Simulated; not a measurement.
# WS2: a line through a two-coordinate scan

Aim: follow the energy of WS₂ (P-6m2, No. 187; 3 atoms in the cell) along one coordinate, normal strain along z, with the other held at engineering shear strain xz = −30 %.

Program: an electronic-structure code. Level of theory: DFT PBE+D3(BJ), scalar-relativistic, plane waves, PAW. These are calculated values, not measurements.

2 further runs of the same task are left out: 2 set aside as unsound or not needed.

## Step 1: The starting structure

It takes space group P-6m2 (No. 187, hexagonal). Conventional cell: a = 3.160 Å, b = 3.160 Å, c = 16.939 Å, α = 90.00°, β = 90.00°, γ = 120.00°. W (site symmetry -6m2) is surrounded by 6 S at 2.41 Å. S (site symmetry 3m) has 3 W at 2.41 Å as nearest neighbours.

Coordinates:

```
CELL_PARAMETERS angstrom
3.15972 0.00000 0.00000
-1.57986 2.73639 0.00000
0.00000 0.00000 16.93946
ATOMIC_POSITIONS crystal
W 0.33333 0.66667 0.00000
S 0.66667 0.33333 0.90696
S 0.66667 0.33333 0.09304
```

It goes back to an entry of the Materials Project, which need not be the stable form.

It is the result of an earlier relaxation at this level (volume 48.82 Å³/atom; gap on the mesh: 1.92 eV).

## Step 2: The scan

The energy is mapped over two homogeneous strains (x along [1 0 0], y along [1 2 0], z along [0 0 1] of the conventional cell).

- engineering shear strain xz: 5 values from −30 to 30 %
- normal strain along z: 5 values from −15.0 to 15.0 %

Relaxed at each point: the atoms inside the fixed cell. Energies count from the relaxed crystal. Points are written as (first, second).

## Step 3: Grid point (−30 %, −15.0 %)

Contents of input.yaml:

```yaml
crystal:
  lattice:
    - [3.1597167055, 0.0, -0.4739575058]
    - [-1.5798583527, 2.7363949357, 0.2369787529]
    - [-2.5409197093, 0.0, 14.3985450196]
  atoms:
    - { symbol: W, position: [0.3333333333, 0.6666666667, 0.0] }
    - { symbol: S, position: [0.6666666667, 0.3333333333, 0.9069626068] }
    - { symbol: S, position: [0.6666666667, 0.3333333333, 0.0930373932] }
basis:
  ecutwfc: 420
kpoints:
  mp_grid: { grid: [12, 12, 2] }
hamiltonian:
  xc: pbe
  dispersion: d3bj
scf:
  occupations: { method: gaussian, width: 0.05 }
output:
  forces: true
  stress: true
  eigenvalues: true
relax:
  adjacent_minimum: "off"
  f_tol: 0.01
  max_steps: 30
```

Command:

```
> dft run input.yaml --threads 1 --pin off --max-ram 2048MiB --backend cpu --events-out ev --progress --plain --runs-dir out
```

What it wrote (excerpt; [...] marks lines left out):

```text
Warning: output.stress: scf.convergence.dr2_threshold = 1e-7 eV (the SCF's general default) is looser than the 3e-10 eV advised for a printed stress (1e-10 eV for each atom of the cell: 3). What an SCF threshold leaves in a stress goes as its square root, and in the free energy as the [...]
Warning: RAYON_NUM_THREADS=1 ignored (pool sized by the plan → 1); use --threads N
[...]
Pseudopotentials: kind: paw
Pseudopotential: W, paw, valence charge 14, recommended cutoff 420 eV (normal), W.paw
Pseudopotential: S, paw, valence charge 6, recommended cutoff 420 eV (normal), S.paw
Functional definition: PBE
[...]
Crystal: 3 atoms, lattice volume = 121.198 Å³
Basis set: ecut = 420 eV, 2371 PW (Γ), exchange–correlation on 48×48×200 points (8 copies of the dense FFT grid, shifted against one another)
[...]
  atom   3  S      0.00005711     0.00007431     0.00024413
[...]
--- Stress (GPa, compression-positive) ---
       -1.168576       0.000000       0.169431
        0.000000      -0.270734      -0.000000
        0.169431      -0.000000      -0.065108
  P = ⅓ Tr σ = -0.5015 GPa (-5.015 kbar)
--- Band table (eV; the first three rows and the last of 86) ---
  k-point 0: bands = ["-72.2772", "-36.5589", "-36.4102", "-36.3915", "-13.1047", "-11.4649", "-4.6845", "-1.2435", "-1.1139", "-0.4531", "0.0189", "0.0986", "1.6113", "4.5375", "4.6013", "4.6642", "4.7773"]
[...]
--- Relaxed structure (6 steps of the walk, 6 accepted, 0 SCFs on fresh bases) ---
  F+E_penalty+E_count = -12192.36031835 eV   max|allowed force component| = 2.441e-4 eV/Å
  atoms:
    - { symbol: W, position: [0.3328927175905594, 0.6657854351811189, -4.618835671592754e-19] }
    - { symbol: S, position: [0.5021383596429774, 0.3337739490594407, 0.8867671307281476] }
    - { symbol: S, position: [0.8316355894164634, 0.33377394905944063, 0.11323286927185247] }
```

Run time: 54 s. Hardware: 1 thread of Intel Xeon 6975P-C (Granite Rapids), shared host; peak memory 0.5 GiB.

Step by step:

```csv
step,E - E(step 1) (eV/cell),largest force component (eV/Å)
1,0.0000,10.0694
2,-3.8458,4.0922
3,-5.1602,1.6598
4,-5.4288,0.1718
5,-5.4308,0.0191
6,-5.4308,0.0002
```

Step 1 is the start.

Energy on the map's scale: 0.36 meV/atom.

## Step 4: Grid point (−30 %, −7.5 %)

input.yaml, as its differences from that of step 3:

```diff
@@ -4,3 +4,3 @@
     - [-1.5798583527, 2.7363949357, 0.2369787529]
-    - [-2.5409197093, 0.0, 14.3985450196]
+    - [-2.5409197093, 0.0, 15.6690048742]
   atoms:
```

Command:

```
> dft run input.yaml --threads 1 --pin off --max-ram 2048MiB --backend cpu --events-out ev --progress --plain --runs-dir out
```

What it wrote (excerpt; [...] marks lines left out):

```text
Warning: output.stress: scf.convergence.dr2_threshold = 1e-7 eV (the SCF's general default) is looser than the 3e-10 eV advised for a printed stress (1e-10 eV for each atom of the cell: 3). What an SCF threshold leaves in a stress goes as its square root, and in the free energy as the [...]
Warning: RAYON_NUM_THREADS=1 ignored (pool sized by the plan → 1); use --threads N
[...]
[... 4 set-up lines as earlier in the session ...]
[...]
--- Band table (eV; the first three rows and the last of 86) ---
  k-point 0: bands = ["-72.8909", "-37.1725", "-37.0238", "-37.0052", "-13.7181", "-12.0783", "-5.2979", "-1.8569", "-1.7273", "-1.0665", "-0.5945", "-0.5149", "0.9979", "3.9241", "3.9879", "4.0508", "4.1639"]
[...]
--- Relaxed structure (6 steps of the walk, 6 accepted, 0 SCFs on fresh bases) ---
  F+E_penalty+E_count = -12192.35812306 eV   max|allowed force component| = 2.895e-4 eV/Å
  atoms:
    - { symbol: W, position: [0.3328928467943121, 0.6657856935886243, -2.9001562385085415e-19] }
    - { symbol: S, position: [0.5097071083120863, 0.3337738198556879, 0.8961767043183463] }
    - { symbol: S, position: [0.8240667115436013, 0.3337738198556879, 0.10382329568165374] }
```

Run time: 67 s. Hardware: 1 thread of Intel Xeon 6975P-C (Granite Rapids), shared host; peak memory 0.51 GiB.

Step by step:

```
step  E - E(step 1) (eV/cell)  largest force component (eV/Å)
   1                   0.0000                          7.2404
   2                  -2.4966                          2.9514
   3                  -3.3231                          1.2984
   4                  -3.4925                          0.0845
   5                  -3.4927                          0.0183
   6                  -3.4927                          0.0003
```

Step 1 is the start.

On the map this point reads 1.10 meV/atom.

(Continued in part 2 of 3.)
